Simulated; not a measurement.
# Mg: stress in a strained cell

Aim: deform Mg (equal xy, yz and zx engineering shear strains of +2 %) and compute stress, forces and field gradients with LAPW, PAW and all-electron datasets made for the crystal.

Method: DFT LDA, scalar-relativistic.

## 1. The structure to begin with

The structure is cubic, space group Im-3m (No. 229). The conventional cell has a = 2.953 Å, b = 2.953 Å, c = 2.953 Å, α = 90.00°, β = 90.00°, γ = 90.00°. Mg (site symmetry m-3m) is surrounded by 8 Mg at 2.56 Å.

Structure file:

```cif
data_structure
_symmetry_space_group_name_H-M 'Im-3m'
_symmetry_Int_Tables_number 229
_cell_length_a 2.9530
_cell_length_b 2.9530
_cell_length_c 2.9530
_cell_angle_alpha 90.000
_cell_angle_beta 90.000
_cell_angle_gamma 90.000
_cell_volume 25.75
loop_
_atom_site_label
_atom_site_type_symbol
_atom_site_symmetry_multiplicity
_atom_site_Wyckoff_symbol
_atom_site_fract_x
_atom_site_fract_y
_atom_site_fract_z
_atom_site_occupancy
Mg1 Mg 2 a 0.00000 0.00000 0.00000 1
```

The file gives the conventional cell by its symmetry; the runs use the cell typed in the input.

## 2. The deformed structure

Space group Im-3m before, R-3m after.

## 3. LAPW, all electrons

Contents of input.yaml:

```yaml
crystal:
  lattice:
    - [-1.44697, 1.4765, 1.4765]
    - [1.4765, -1.44697, 1.4765]
    - [1.4765, 1.4765, -1.44697]
  atoms:
    - { symbol: Mg, position: [0.0, 0.0, 0.0] }
kpoints:
  mp_grid: { grid: [19, 19, 19] }
  band_path:
    path:
      - [0.0, 0.0, 0.0]
      - [0.0, 0.0, 0.5]
      - [-0.5, 0.5, 0.5]
      - [-0.7448729721, 0.2551270279, 0.2551270279]
      - [0.2551270279, 0.2551270279, 0.2551270279]
      - [0.0, 0.0, 0.0]
      - [-0.5, 0.0, 0.5]
    npoints: 5
scf:
  occupations: { method: fermi_dirac, width: 0.03 }
hamiltonian:
  xc: lda
  pseudopotentials: { kind: all_electron, lapw: { basis_error: 0.0005 } }
output:
  forces: true
  stress: true
  eigenvalues: true
```

Started as:

```
> dft run input.yaml --threads 1 --pin off --max-ram 3072MiB --backend cpu --events-out ev --progress --plain --runs-dir out
```

Log (excerpt; [...] marks lines left out):

```text
LAPW: plane waves up to 7.648 Å⁻¹, error target 5.0e-4 eV per atom; small_component_spin mean_spin; Mg in spheres of 1.270 Å, 10 of its electrons in bands, Dirac shells []
[...]
Pseudopotentials: kind: all_electron
Pseudopotential: Mg, LAPW, valence charge 10, Koelling and Harmon's equation, gaussian nucleus
Functional definition: SPW92
[...]
Crystal: 1 atoms, lattice volume = 12.872 Å³
Basis set: ecut = 222.84741126127315 eV, 87 PW (Γ), exchange–correlation at level 2
Bands: 9, of which v1, the nominal top of the filled ones, is band 5 counted from 1 (4 counted from 0)
Symmetry: 12 space group operations
Space group: R-3m (ITA 166), of the structure as read, at distance tolerance 2.3e-5 Å
k-points: 670 of 6859
[...]
SCF iter   1: F=—  HF=-5428.238183 eV  |F-HF|=—  |Δ(HF+E_count)|=         —  Δρ=1.47e-2  dr2=1.76e-2  ethr=1.76e-4  ⟨swp⟩=3.3  Hψ=48009  notcnv=0
[...]
SCF iter   5: F=-5428.219543 eV  HF=-5428.219543 eV  |F-HF|=5.06e-10  |Δ(HF+E_count)|=   1.88e-7  Δρ=2.59e-6  dr2=4.41e-10  ethr=1.03e-9  ⟨swp⟩=2.0  Hψ=15113  notcnv=0
[...]
NSCF: frozen V_eff on 31 k-points
SCF converged after 5 iterations
Free energy (F): -5428.219543 eV
[...]
E sigma→0 (E₀):  -5428.219008 eV
Entropy (-TS):   -0.001071 eV (-1.071 meV/atom)
Fermi energy:    11.261658 eV
[...]
--- Forces (eV/Å), atoms counted from 1 ---
  atom   1  Mg     0.00000000    -0.00000000     0.00000000
[...]
--- Stress (GPa, compression-positive) ---
       55.701991      -2.473336      -2.473336
       -2.473336      55.701991      -2.473336
       -2.473336      -2.473336      55.701991
  P = ⅓ Tr σ = 55.7020 GPa (557.020 kbar)
--- Band table (eV; the first three rows and the last of 670) ---
  k-point 0: bands = ["-63.7404", "-31.0162", "-31.0105", "-31.0105", "1.4166", "28.2241", "28.2241", "28.7591", "31.4816"]
[...]
```

Wall time 23 s (1 thread of Arm Neoverse V1, shared host); peak memory 0.45 GiB.

In short: pressure 55.70 GPa; no gap.

## 4. PAW with frozen cores

Contents of input.yaml:

```yaml
crystal:
  lattice:
    - [-1.44697, 1.4765, 1.4765]
    - [1.4765, -1.44697, 1.4765]
    - [1.4765, 1.4765, -1.44697]
  atoms:
    - { symbol: Mg, position: [0.0, 0.0, 0.0] }
kpoints:
  mp_grid: { grid: [19, 19, 19] }
scf:
  occupations: { method: fermi_dirac, width: 0.03 }
hamiltonian:
  xc: lda
  pseudopotentials: { kind: paw }
output:
  forces: true
  stress: true
  eigenvalues: true
  efg: { contact_densities: true }
```

Started as:

```
> dft run input.yaml --threads 1 --pin off --max-ram 3072MiB --backend cpu --events-out ev --progress --plain --runs-dir out
```

Log (excerpt; [...] marks lines left out):

```text
[...]
Pseudopotentials: kind: paw
Pseudopotential: Mg, paw, valence charge 10, recommended cutoff 420 eV (normal)
Functional definition: SPW92
[...]
Crystal: 1 atoms, lattice volume = 12.872 Å³
Basis set: ecut = 420 eV, 243 PW (Γ)
Bands: 9, of which v1, the nominal top of the filled ones, is band 5 counted from 1 (4 counted from 0)
Symmetry: 12 space group operations
Space group: R-3m (ITA 166), of the structure as read, at distance tolerance 2.3e-5 Å
k-points: 670 of 6859
[...]
SCF iter   1: F=—  HF=-1900.587648 eV  |F-HF|=—  |Δ(HF+E_count)|=         —  Δρ=9.02e-3  dr2=3.05e-3  ethr=1.77e-3  ⟨swp⟩=5.9  Hψ=43021  notcnv=0
[...]
SCF iter   6: F=-1900.582651 eV  HF=-1900.582651 eV  |F-HF|=2.27e-13  |Δ(HF+E_count)|=  1.97e-10  Δρ=1.62e-7  dr2=1.30e-12  ethr=1.70e-12  ⟨swp⟩=1.1  Hψ=18418  notcnv=0
[...]
SCF converged after 6 iterations
Free energy (F): -1900.582651 eV
[...]
E sigma→0 (E₀):  -1900.582115 eV
Entropy (-TS):   -0.001072 eV (-1.072 meV/atom)
Fermi energy:    11.719308 eV
[...]
--- Forces (eV/Å), atoms counted from 1 ---
  atom   1  Mg     0.00000000     0.00000000     0.00000000
[...]
--- Stress (GPa, compression-positive) ---
       55.607817      -2.472886      -2.472886
       -2.472886      55.607817      -2.472886
       -2.472886      -2.472886      55.607817
  P = ⅓ Tr σ = 55.6078 GPa (556.078 kbar)
--- PAW observables at the nuclei: V_zz in 10²¹ V/m², potentials from the cell's mean, atoms counted from 1 ---
  atom   1  Mg V_zz =    +0.020651   η = 0.0000   by run symmetry: allowed
            electrostatic potential = -1104.910684 V   contact ρ = 7719.947004 e/Å³
--- Band table (eV; the first three rows and the last of 670) ---
  k-point 0: bands = ["-63.2741", "-30.5543", "-30.5491", "-30.5491", "1.8751", "28.6501", "28.6501", "29.1859", "31.9172"]
[...]
```

It took 5.4 s on 1 thread of Arm Neoverse V1, shared host; peak memory 0.35 GiB.

In short: pressure 55.61 GPa; no gap; Vzz Mg 0.02 (η = 0.00) (10²¹ V/m²).

## 5. Datasets made for this crystal

Edit input.yaml of step 4 so:

```diff
@@ -13,3 +13,3 @@
   xc: lda
-  pseudopotentials: { kind: paw }
+  pseudopotentials: { kind: all_electron, datasets: crystal }
 output:
```

Started as:

```
> dft run input.yaml --threads 1 --pin off --max-ram 3072MiB --backend cpu --events-out ev --progress --plain --runs-dir out
```

Log (excerpt; [...] marks lines left out):

```text
[...]
Pseudopotentials: kind: all_electron
Pseudopotential: Mg, paw, valence charge 10, recommended cutoff 160 eV (normal), Koelling and Harmon's equation, gaussian nucleus
Functional definition: SPW92
[...]
Crystal: 1 atoms, lattice volume = 12.872 Å³
Basis set: ecut = 160 eV, 55 PW (Γ)
Bands: 5, of which v1, the nominal top of the filled ones, is band 1 counted from 1 (0 counted from 0)
Symmetry: 12 space group operations
Space group: R-3m (ITA 166), of the structure as read, at distance tolerance 2.3e-5 Å
k-points: 670 of 6859
[...]
SCF iter   1: F=—  HF=-5428.287889 eV  |F-HF|=—  |Δ(HF+E_count)|=         —  Δρ=2.06e-2  dr2=5.39e-2  ethr=2.65e-3  ⟨swp⟩=3.2  Hψ=21179  notcnv=0
[...]
SCF iter   6: F=-5428.219606 eV  HF=-5428.219606 eV  |F-HF|=7.95e-10  |Δ(HF+E_count)|=   2.81e-8  Δρ=1.09e-6  dr2=6.50e-11  ethr=7.75e-10  ⟨swp⟩=2.2  Hψ=4252  notcnv=0  defer=3
[...]
Fermi energy:    11.261671 eV
[...]
  The terms above E_closure are by the made datasets' own strengths, without shells solved beside the bands.
--- Forces (eV/Å), atoms counted from 1 ---
  atom   1  Mg    -0.00000000     0.00000000     0.00000000
[...]
--- Stress (GPa, compression-positive) ---
       55.701104      -2.473347      -2.473347
       -2.473347      55.701104      -2.473347
       -2.473347      -2.473347      55.701104
  P = ⅓ Tr σ = 55.7011 GPa (557.011 kbar)
  It holds what live shells' own plane waves past their cutoff add
--- PAW observables at the nuclei: V_zz in 10²¹ V/m², potentials from the cell's mean, atoms counted from 1 ---
  atom   1  Mg V_zz =    +0.034013   η = 0.0000   by run symmetry: allowed
            electrostatic potential = -1102.855479 V   contact ρ = 7724.157266 e/Å³
--- Band table (eV; the first three rows and the last of 670) ---
  k-point 0: bands = ["1.4166", "28.2243", "28.2243"]
[...]
```

Wall time 8.2 s (1 thread of Arm Neoverse V1, shared host); peak memory 0.32 GiB.

Result: pressure 55.70 GPa; no gap; Vzz Mg 0.03 (η = 0.00) (10²¹ V/m²).

## 6. Side by side

Stress (GPa, compression positive):

| method | xx | yy | zz | yz | xz | xy |
| --- | --- | --- | --- | --- | --- | --- |
| LAPW | 55.70 | 55.70 | 55.70 | -2.47 | -2.47 | -2.47 |
| PAW | 55.61 | 55.61 | 55.61 | -2.47 | -2.47 | -2.47 |
| crystal datasets | 55.70 | 55.70 | 55.70 | -2.47 | -2.47 | -2.47 |

| method | pressure (GPa) | Vzz Mg (10²¹ V/m²) | SCF cycles, all passes |
| --- | --- | --- | --- |
| LAPW | 55.70 | – | 5 |
| PAW | 55.61 | 0.02 | 6 |
| crystal datasets | 55.70 | 0.03 | 6 |

## 7. Outcome

| quantity | value |
| --- | --- |
| pressure | LAPW 55.70, PAW 55.61, crystal datasets 55.70 GPa |
| largest shear or deviatoric stress (LAPW) | 2.47 GPa |

What this shows: The largest part of the stress beyond the pressure is 2.47 GPa in size. No run of the undeformed cell stands beside it, so the pressure holds what the given cell had before the change. PAW: stress within 0.09 GPa of LAPW. Crystal datasets: stress within 0.01 GPa of LAPW.
